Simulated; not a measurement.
# MgSc (Pm-3m): all-electron equation of state, by script

Where is the equilibrium volume of MgSc (Pm-3m) with all electrons, and how stiff is it? Aim: an all-electron equation of state, for MgSc (Pm-3m), run from a script.

Computed with the Python package of the program. Level of theory: DFT PBEsol, all-electron LAPW.

**1. The system**

Symmetry: Pm-3m, No. 221, cubic system. The conventional cell has a = 3.596 Å, b = 3.596 Å, c = 3.596 Å, α = 90.00°, β = 90.00°, γ = 90.00°. Around Mg (site symmetry m-3m) lie 8 Sc at 3.11 Å. Sc (site symmetry m-3m) is surrounded by 8 Mg at 3.11 Å.

The script holds or builds the structure itself.

**2. Script**

Input file eos_lapw_mgsc.py:

```python
'''All-electron equation of state of MgSc.'''

import warnings

import dft as az
from ase.eos import EquationOfState
from ase.units import GPa
import numpy as np

XC = 'PBEsol'
SIGMA = 0.15
SCF_TOL = 1e-10
MESH = (8, 8, 8)

vectors0 = np.array([
    [3.596451, 0.0, 0.0],
    [0.0, 3.596451, 0.0],
    [0.0, 0.0, 3.596451],
])
sites = [
    ('Mg', (0.0, 0.0, 0.0)),
    ('Sc', (0.5, 0.5, 0.5)),
]


def build(cell):
    crystal = az.Crystal(lattice=az.Lattice.of(cell))
    for symbol, position in sites:
        crystal = crystal.atom(symbol, position)
    return crystal


def main() -> None:
    warnings.simplefilter('ignore', az.DeckWarning)

    volumes, energies = [], []
    for scale in np.linspace(0.94, 1.06, 7):
        cell = vectors0 * scale ** (1 / 3)
        calc = (
            build(cell).calculation()
            .functional(XC)
            .occupations(az.OccupationsMethod.FERMI_DIRAC, width=SIGMA)
            .scf(tolerance=SCF_TOL)
            .kpoints(*MESH)
            .pseudopotentials('all_electron', lapw=True)
        )
        r = calc.run(threads=1, pin='off').report
        volumes.append(abs(np.linalg.det(cell)) / len(sites))
        energies.append(r['free_energy_ev'] / len(sites))
        print(f'{scale:.3f} {volumes[-1]:9.4f} A^3/atom {energies[-1]:16.5f} eV/atom  (estimated basis error {1000 * r["lapw_basis_errors"]["total_ev_per_atom"]:.2f} meV/atom)')
    v0, e0, bulk = EquationOfState(volumes, energies, eos='birchmurnaghan').fit()
    print(f'V0 = {v0:.4f} A^3/atom, B0 = {bulk / GPa:.1f} GPa')


if __name__ == '__main__':
    main()
```

**3. The calls as engine input**

The engine receives this input (first run):

```yaml
crystal:
  lattice:
    - [3.52303344027619, 0.0, 0.0]
    - [0.0, 3.52303344027619, 0.0]
    - [0.0, 0.0, 3.52303344027619]
  atoms:
    - { symbol: Mg, position: [0.0, 0.0, 0.0] }
    - { symbol: Sc, position: [0.5, 0.5, 0.5] }
kpoints:
  mp_grid:
    grid: [8, 8, 8]
hamiltonian:
  xc: pbesol
  pseudopotentials:
    kind: all_electron
    lapw: {}
scf:
  convergence:
    dr2_threshold: 1.0e-10
  occupations:
    method: fermi_dirac
    width: 0.15
```

**4. Running it**

The run is started by

```
> python eos_lapw_mgsc.py
```

The program printed:

```text
0.940   21.8635 A^3/atom     -13105.45510 eV/atom  (estimated basis error 0.04 meV/atom)
0.960   22.3287 A^3/atom     -13105.45912 eV/atom  (estimated basis error 0.04 meV/atom)
0.980   22.7939 A^3/atom     -13105.45988 eV/atom  (estimated basis error 0.04 meV/atom)
1.000   23.2591 A^3/atom     -13105.45766 eV/atom  (estimated basis error 0.04 meV/atom)
1.020   23.7243 A^3/atom     -13105.45276 eV/atom  (estimated basis error 0.04 meV/atom)
1.040   24.1894 A^3/atom     -13105.44540 eV/atom  (estimated basis error 0.04 meV/atom)
1.060   24.6546 A^3/atom     -13105.43582 eV/atom  (estimated basis error 0.04 meV/atom)
V0 = 22.6735 A^3/atom, B0 = 51.0 GPa
```

It took 27 s on 1 thread of Arm Neoverse V2, shared host; peak memory 0.36 GiB.

**5. What changed from run to run**

The engine's inputs for some of the other runs:

Run 3, against run 1:

```diff
@@ -3,3 +3,3 @@
-    - [3.52303344027619, 0.0, 0.0]
-    - [0.0, 3.52303344027619, 0.0]
-    - [0.0, 0.0, 3.52303344027619]
+    - [3.5723130176750093, 0.0, 0.0]
+    - [0.0, 3.5723130176750093, 0.0]
+    - [0.0, 0.0, 3.5723130176750093]
```

Run 4, against run 1:

```diff
@@ -3,3 +3,3 @@
-    - [3.52303344027619, 0.0, 0.0]
-    - [0.0, 3.52303344027619, 0.0]
-    - [0.0, 0.0, 3.52303344027619]
+    - [3.596451, 0.0, 0.0]
+    - [0.0, 3.596451, 0.0]
+    - [0.0, 0.0, 3.596451]
```

Run 7, against run 1:

```diff
@@ -3,3 +3,3 @@
-    - [3.52303344027619, 0.0, 0.0]
-    - [0.0, 3.52303344027619, 0.0]
-    - [0.0, 0.0, 3.52303344027619]
+    - [3.6669875548132023, 0.0, 0.0]
+    - [0.0, 3.6669875548132023, 0.0]
+    - [0.0, 0.0, 3.6669875548132023]
```

**6. The runs side by side**

One row for each of the 7 runs:

```csv
run,volume (Å³/atom),energy from run 3 (meV/atom),SCF cycles,CPU time (s)
1,21.864,4.77,8,3.9
2,22.329,0.75,8,3.8
3,22.794,0.00,8,3.7
4,23.259,2.21,8,3.7
5,23.724,7.12,8,3.6
6,24.189,14.48,8,3.5
7,24.655,24.06,8,3.8
```

Energies are free energies F = E - TS of the smeared occupations. 

**7. Results**

| quantity | value |
| --- | --- |
| runs compared | 7 |
| range of energy | 24.06 meV/atom |
| lowest point, volume (Å³/atom) | 22.794 |
| equilibrium volume (fit) | 22.67 Å³/atom |
| bulk modulus (fit) | 51 GPa |

**Reading.** A third-order Birch-Murnaghan fit through the 7 points has its minimum at 22.67 Å³ an atom, 2.5 % below the typed cell, with a bulk modulus of 51 GPa and dB/dP = 3.7. From that minimum the energy rises by 4.9 meV an atom on the compressed side and 24.2 meV on the expanded side. Reading the output:
- All-electron totals depend on functional, relativistic treatment and basis; only differences at equal settings carry meaning.
- The mesh is modest for a metal, so energies can be off by several to tens of meV an atom and pressures by half a GPa or more; differences at equal mesh fare better.
- A Fermi-Dirac width this large means warm electrons, whose thermal share enters the free energy.
- This cell is a computed structure, which may not be the phase found in nature.
